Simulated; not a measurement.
**As2+ (doublet): PBE, BLYP, r2SCAN, B97M-V, PBE0, B3LYP, wB97M-V, B2PLYP over vertical gaps between states, def2-QZVPP**

Aim: run As2+ (doublet) with these functionals over vertical gaps between states, and hold them against the top wave-function level at the same points.

Program: an electronic-structure code, Gaussian basis. Level of theory: def2-QZVPP, all electrons in the functionals, frozen cores in the correlation of double hybrids and RPA. These are calculated values, not measurements.

Plan: PBE, BLYP, r2SCAN, B97M-V, PBE0, B3LYP, wB97M-V, B2PLYP, at charge 1, doublet; charge 1, quartet.

4 further runs of the same task are left out: 4 set aside as unsound or not needed.

## (1) The geometry

The geometry is a PBE0/def2-TZVP stationary point (not a proven minimum). No spin-orbit coupling is included. The filled d shell of As may be among the frozen orbitals whatever the setting's name suggests; the logs give the count.

2 atoms, charge 1, spin multiplicity 2.

Atoms are counted from 1 here; the program's logs count them from 0.

Bond lengths: As1–As2 2.186 Å.

Geometry (Å):

```xyz
2
charge 1, multiplicity 2
As    0.0000    0.0000    0.0000
As    0.0000    0.0000    2.1858
```

No dispersion term is added; B97M-V, wB97M-V hold VV10 nonlocal correlation. B3LYP takes the VWN-RPA correlation.

The geometry shown and the zero of energy belong to the point charge 1, doublet. The yardstick, RCCSD(T), and other wave-function levels (R restricted, U unrestricted, valence and pair active spaces) come from earlier runs.

## (2) PBE, charge 1, doublet

The input, in.yaml:

```yaml
crystal:
  periodic: [false, false, false]
  atoms:
    - {symbol: As, position_ang: [0.000000, 0.000000, 0.000000]}
    - {symbol: As, position_ang: [0.000000, 0.000000, 2.185800]}
basis:
  gaussian: {orbitals: "def2-QZVPP.json"}
total_charge: 1
magnetization: {spin_polarized: true, initial_magnetization: 1}
hamiltonian: {xc: {name: PBE}}
output: {orbitals: {seedname: orbitals}}
```

Started as:

```bash
> dft run in.yaml --threads 1 --pin off --events-out ev --progress --plain --max-ram 2393MiB
```

The log of the run:

```text
Functional definition: PBE
  name "PBE"
  cite "Perdew, Burke & Ernzerhof, Phys. Rev. Lett. 77, 3865 (1996) doi:10.1103/PhysRevLett.77.3865"
  parent pbe
  parameter kappa = 0.804
  parameter beta = 0.06672455060314922
  exchange = pbe_x(kappa = kappa, mu = beta*pi^2/3)
  correlation = pbe_c(beta = beta)
974 factors; their error is unknown
mean field evaluation 1: about -121656.4632 eV, gradient 1.8e1 eV
mean field evaluation 2: about -121656.6503 eV, gradient 2.0e1 eV
mean field evaluation 4: about -121657.9599 eV, gradient 7.9e-1 eV
mean field evaluation 8: about -121657.9584 eV, gradient 5.7e-3 eV
mean field evaluation 16: about -121653.9820 eV, gradient 8.1e0 eV
mean field evaluation 32: about -121657.4954 eV, gradient 7.5e-1 eV
mean field -121657.95844542 eV, -4470.8475101430 hartree, gradient 1.4e-5 eV, S^2 0.752162; 7 other end points of the search recorded, 0 dependent functions left out
reference -121657.95847863 eV, -4470.8475113636 hartree; 33, 32 occupied and 145, 146 virtual orbitals, 974 factors
Total energy: -121657.95847863 eV, -4470.8475113636 hartree
```

Run time: 17 s. Hardware: 1 thread of Arm Neoverse V1, shared host; peak memory 0.38 GiB.

From the report: ⟨S²⟩ of the determinant 0.752 (pure doublet: 0.75).

## (3) PBE, charge 1, quartet

in.yaml: that of step 2 with these lines changed.

```diff
@@ -8,3 +8,3 @@
 total_charge: 1
-magnetization: {spin_polarized: true, initial_magnetization: 1}
+magnetization: {spin_polarized: true, initial_magnetization: 3}
 hamiltonian: {xc: {name: PBE}}
```

Same command.

The log of the run, shortened:

```text
Functional definition: PBE
  name "PBE"
  cite "Perdew, Burke & Ernzerhof, Phys. Rev. Lett. 77, 3865 (1996) doi:10.1103/PhysRevLett.77.3865"
  parent pbe
[...]
974 factors; their error is unknown
[...]
mean field -121655.93845577 eV, -4470.7732768928 hartree, gradient 2.3e-6 eV, S^2 3.755562; 12 other end points of the search recorded, 0 dependent functions left out
reference -121655.93849316 eV, -4470.7732782669 hartree; 34, 31 occupied and 144, 147 virtual orbitals, 974 factors
Total energy: -121655.93849316 eV, -4470.7732782669 hartree
```

Wall time 32 s (1 thread of Arm Neoverse V1, shared host); peak memory 0.4 GiB.

From the report: ⟨S²⟩ of the determinant 3.756 (pure quartet: 3.75).

From charge 1, doublet: +46.6 kcal/mol.

## (4) BLYP, charge 1, doublet

in.yaml: that of step 3 with these lines changed.

```diff
@@ -8,4 +8,3 @@
 total_charge: 1
-magnetization: {spin_polarized: true, initial_magnetization: 3}
-hamiltonian: {xc: {name: PBE}}
-output: {orbitals: {seedname: orbitals}}
+magnetization: {spin_polarized: true, initial_magnetization: 1}
+hamiltonian: {xc: {name: BLYP}}
```

Launched as before.

The log of the run:

```text
Functional definition: BLYP
  name "BLYP"
  cite "Becke, Phys. Rev. A 38, 3098 (1988) doi:10.1103/PhysRevA.38.3098"
  cite "Lee, Yang & Parr, Phys. Rev. B 37, 785 (1988) doi:10.1103/PhysRevB.37.785"
  parameter beta = 0.0042
  parameter a = 0.04918
  parameter b = 0.132
  parameter c = 0.2533
  parameter d = 0.349
  exchange = b88_x(beta = beta)
  correlation = lyp_c(a = a, b = b, c = c, d = d)
974 factors; their error is unknown
mean field evaluation 1: about -121677.7387 eV, gradient 1.9e1 eV
mean field evaluation 2: about -121677.8101 eV, gradient 2.0e1 eV
mean field evaluation 4: about -121679.3242 eV, gradient 1.1e0 eV
mean field evaluation 8: about -121679.3259 eV, gradient 1.7e-2 eV
mean field evaluation 16: about -121678.6063 eV, gradient 6.7e0 eV
mean field evaluation 32: about -121678.8669 eV, gradient 7.1e-1 eV
mean field -121679.32588854 eV, -4471.6327491944 hartree, gradient 1.7e-5 eV, S^2 0.751413; 7 other end points of the search recorded, 0 dependent functions left out
reference -121679.32613601 eV, -4471.6327582887 hartree; 33, 32 occupied and 145, 146 virtual orbitals, 974 factors
Total energy: -121679.32613601 eV, -4471.6327582887 hartree
```

Run time: 19 s. Hardware: 1 thread of Arm Neoverse V1, shared host; peak memory 0.4 GiB.

From the report: ⟨S²⟩ of the determinant 0.751 (pure doublet: 0.75).

## (5) BLYP, charge 1, quartet

in.yaml: that of step 4 with these lines changed.

```diff
@@ -8,3 +8,3 @@
 total_charge: 1
-magnetization: {spin_polarized: true, initial_magnetization: 1}
+magnetization: {spin_polarized: true, initial_magnetization: 3}
 hamiltonian: {xc: {name: BLYP}}
```

Same command.

The log of the run, shortened:

```text
Functional definition: BLYP
  name "BLYP"
  cite "Becke, Phys. Rev. A 38, 3098 (1988) doi:10.1103/PhysRevA.38.3098"
  cite "Lee, Yang & Parr, Phys. Rev. B 37, 785 (1988) doi:10.1103/PhysRevB.37.785"
[...]
974 factors; their error is unknown
[...]
mean field -121677.16173590 eV, -4471.5532180520 hartree, gradient 1.9e-6 eV, S^2 3.753624; 12 other end points of the search recorded, 0 dependent functions left out
reference -121677.16199091 eV, -4471.5532274231 hartree; 34, 31 occupied and 144, 147 virtual orbitals, 974 factors
Total energy: -121677.16199091 eV, -4471.5532274231 hartree
```

It took 35 s on 1 thread of Arm Neoverse V1, shared host; peak memory 0.4 GiB.

From the report: ⟨S²⟩ of the determinant 3.754 (pure quartet: 3.75).

From charge 1, doublet: +49.9 kcal/mol.

## (6) r2SCAN, charge 1, doublet

in.yaml: that of step 5 with these lines changed.

```diff
@@ -8,3 +8,3 @@
 total_charge: 1
-magnetization: {spin_polarized: true, initial_magnetization: 3}
-hamiltonian: {xc: {name: BLYP}}
+magnetization: {spin_polarized: true, initial_magnetization: 1}
+hamiltonian: {xc: {name: r2SCAN}}
```

Same command.

The log of the run, shortened:

```text
Functional definition: r2SCAN
  name "r2SCAN"
  cite "Furness, Kaplan, Ning, Perdew & Sun, J. Phys. Chem. Lett. 11, 8208 (2020) doi:10.1021/acs.jpclett.0c02405"
  cite "Furness, Kaplan, Ning, Perdew & Sun, J. Phys. Chem. Lett. 11, 9248 (2020) doi:10.1021/acs.jpclett.0c03077"
  parent r2scan
[...]
974 factors; their error is unknown
[...]
mean field -121675.24850670 eV, -4471.4829081758 hartree, gradient 1.4e-5 eV, S^2 0.754711; 7 other end points of the search recorded, 0 dependent functions left out
reference -121675.24852070 eV, -4471.4829086901 hartree; 33, 32 occupied and 145, 146 virtual orbitals, 974 factors
Total energy: -121675.24852070 eV, -4471.4829086901 hartree
```

Run time: 60 s. Hardware: 1 thread of Arm Neoverse V1, shared host; peak memory 0.43 GiB.

From the report: ⟨S²⟩ of the determinant 0.755 (pure doublet: 0.75).

## (7) r2SCAN, charge 1, quartet

in.yaml: that of step 6 with these lines changed.

```diff
@@ -8,3 +8,3 @@
 total_charge: 1
-magnetization: {spin_polarized: true, initial_magnetization: 1}
+magnetization: {spin_polarized: true, initial_magnetization: 3}
 hamiltonian: {xc: {name: r2SCAN}}
```

The command is unchanged.

The log of the run, shortened:

```text
Functional definition: r2SCAN
  name "r2SCAN"
  cite "Furness, Kaplan, Ning, Perdew & Sun, J. Phys. Chem. Lett. 11, 8208 (2020) doi:10.1021/acs.jpclett.0c02405"
  cite "Furness, Kaplan, Ning, Perdew & Sun, J. Phys. Chem. Lett. 11, 9248 (2020) doi:10.1021/acs.jpclett.0c03077"
  parent r2scan
[...]
974 factors; their error is unknown
[...]
mean field -121673.39191611 eV, -4471.4146797299 hartree, gradient 1.3e-5 eV, S^2 3.762231; 10 other end points of the search recorded, 0 dependent functions left out
reference -121673.39193073 eV, -4471.4146802672 hartree; 34, 31 occupied and 144, 147 virtual orbitals, 974 factors
Total energy: -121673.39193073 eV, -4471.4146802672 hartree
```

It took 77 s on 1 thread of Arm Neoverse V1, shared host; peak memory 0.46 GiB.

From the report: ⟨S²⟩ of the determinant 3.762 (pure quartet: 3.75).

From charge 1, doublet: +42.8 kcal/mol.

## (8) B97M-V, charge 1, doublet

in.yaml: that of step 7 with these lines changed.

```diff
@@ -8,3 +8,3 @@
 total_charge: 1
-magnetization: {spin_polarized: true, initial_magnetization: 3}
-hamiltonian: {xc: {name: r2SCAN}}
+magnetization: {spin_polarized: true, initial_magnetization: 1}
+hamiltonian: {xc: {name: B97M-V}}
```

Launched as before.

The log of the run, shortened:

```text
Functional definition: B97M-V
  name "B97M-V"
  cite "Mardirossian & Head-Gordon, J. Chem. Phys. 142, 074111 (2015) doi:10.1063/1.4907719"
  cite "Becke, J. Chem. Phys. 107, 8554 (1997) doi:10.1063/1.475007"
  cite "Vydrov & Van Voorhis, J. Chem. Phys. 133, 244103 (2010) doi:10.1063/1.3521275"
  # Of w^i u^j: cxij and so on, Table III.
[...]
  gx(w, u) = cx00 + cx01*u + cx02*u^2 + (cx10 + cx11*u)*w
  gss(w, u) = css00 + css02*u^2 + css10*w + (css32*w^3 + css42*w^4)*u^2
  gos(w, u) = cos00 + cos01*u + cos03*u^3 + cos10*w + cos32*w^3*u^2
[...]
      + integral(e_c_pw_mod_opposite_spin*gos(b97_w_opposite, b97_u_opposite)) + vv10(b, c)
974 factors; their error is unknown
[...]
mean field -121653.12145787 eV, -4470.6697541292 hartree, gradient 1.9e-5 eV, S^2 0.753441; 7 other end points of the search recorded, 0 dependent functions left out
reference -121653.12150601 eV, -4470.6697558986 hartree; 33, 32 occupied and 145, 146 virtual orbitals, 974 factors
Total energy: -121653.12150601 eV, -4470.6697558986 hartree
```

Wall time 1.7 min (1 thread of Arm Neoverse V1, shared host); peak memory 0.5 GiB.

From the report: ⟨S²⟩ of the determinant 0.753 (pure doublet: 0.75).

## (9) B97M-V, charge 1, quartet

in.yaml: that of step 8 with these lines changed.

```diff
@@ -8,3 +8,3 @@
 total_charge: 1
-magnetization: {spin_polarized: true, initial_magnetization: 1}
+magnetization: {spin_polarized: true, initial_magnetization: 3}
 hamiltonian: {xc: {name: B97M-V}}
```

Launched as before.

The log of the run, shortened:

```text
Functional definition: B97M-V
  name "B97M-V"
  cite "Mardirossian & Head-Gordon, J. Chem. Phys. 142, 074111 (2015) doi:10.1063/1.4907719"
  cite "Becke, J. Chem. Phys. 107, 8554 (1997) doi:10.1063/1.475007"
  cite "Vydrov & Van Voorhis, J. Chem. Phys. 133, 244103 (2010) doi:10.1063/1.3521275"
  # Of w^i u^j: cxij and so on, Table III.
[...]
  gx(w, u) = cx00 + cx01*u + cx02*u^2 + (cx10 + cx11*u)*w
  gss(w, u) = css00 + css02*u^2 + css10*w + (css32*w^3 + css42*w^4)*u^2
  gos(w, u) = cos00 + cos01*u + cos03*u^3 + cos10*w + cos32*w^3*u^2
[...]
      + integral(e_c_pw_mod_opposite_spin*gos(b97_w_opposite, b97_u_opposite)) + vv10(b, c)
974 factors; their error is unknown
[...]
mean field -121651.29050743 eV, -4470.6024679416 hartree, gradient 1.1e-5 eV, S^2 3.760115; 11 other end points of the search recorded, 0 dependent functions left out
reference -121651.29056015 eV, -4470.6024698791 hartree; 34, 31 occupied and 144, 147 virtual orbitals, 974 factors
Total energy: -121651.29056015 eV, -4470.6024698791 hartree
```

Run time: 96 s. Hardware: 1 thread of Arm Neoverse V1, shared host; peak memory 0.52 GiB.

From the report: ⟨S²⟩ of the determinant 3.760 (pure quartet: 3.75).

From charge 1, doublet: +42.2 kcal/mol.

## (10) PBE0, charge 1, doublet

in.yaml: that of step 9 with these lines changed.

```diff
@@ -8,3 +8,4 @@
 total_charge: 1
-magnetization: {spin_polarized: true, initial_magnetization: 3}
-hamiltonian: {xc: {name: B97M-V}}
+magnetization: {spin_polarized: true, initial_magnetization: 1}
+hamiltonian: {xc: {name: PBE0}}
+output: {orbitals: {seedname: orbitals}}
```

Same command.

The log of the run:

```text
Functional definition: PBE0
  name "PBE0"
  cite "Adamo & Barone, J. Chem. Phys. 110, 6158 (1999) doi:10.1063/1.478522"
  cite "Perdew, Burke & Ernzerhof, Phys. Rev. Lett. 77, 3865 (1996) doi:10.1103/PhysRevLett.77.3865"
  parent pbe
  parameter a = 0.25
  parameter kappa = 0.804
  parameter beta = 0.06672455060314922
  exchange = (1 - a)*pbe_x(kappa = kappa, mu = beta*pi^2/3) + a*exact_x
  correlation = pbe_c(beta = beta)
1112 factors; their error is unknown
mean field evaluation 1: about -121659.8438 eV, gradient 1.5e1 eV
mean field evaluation 2: about -121660.2479 eV, gradient 1.4e1 eV
mean field evaluation 4: about -121660.7295 eV, gradient 5.9e-1 eV
mean field evaluation 8: about -121661.0132 eV, gradient 1.7e-1 eV
mean field evaluation 16: about -121660.5838 eV, gradient 4.3e0 eV
mean field -121661.01323581 eV, -4470.9597716195 hartree, gradient 1.3e-5 eV, S^2 0.752826; 2 other end points of the search recorded, 0 dependent functions left out
reference -121661.01326095 eV, -4470.9597725433 hartree; 33, 32 occupied and 145, 146 virtual orbitals, 1112 factors
Total energy: -121661.01326095 eV, -4470.9597725433 hartree
```

It took 20 s on 1 thread of Arm Neoverse V1, shared host; peak memory 0.53 GiB.

From the report: ⟨S²⟩ of the determinant 0.753 (pure doublet: 0.75).

(Part 1 of 2 ends here.)
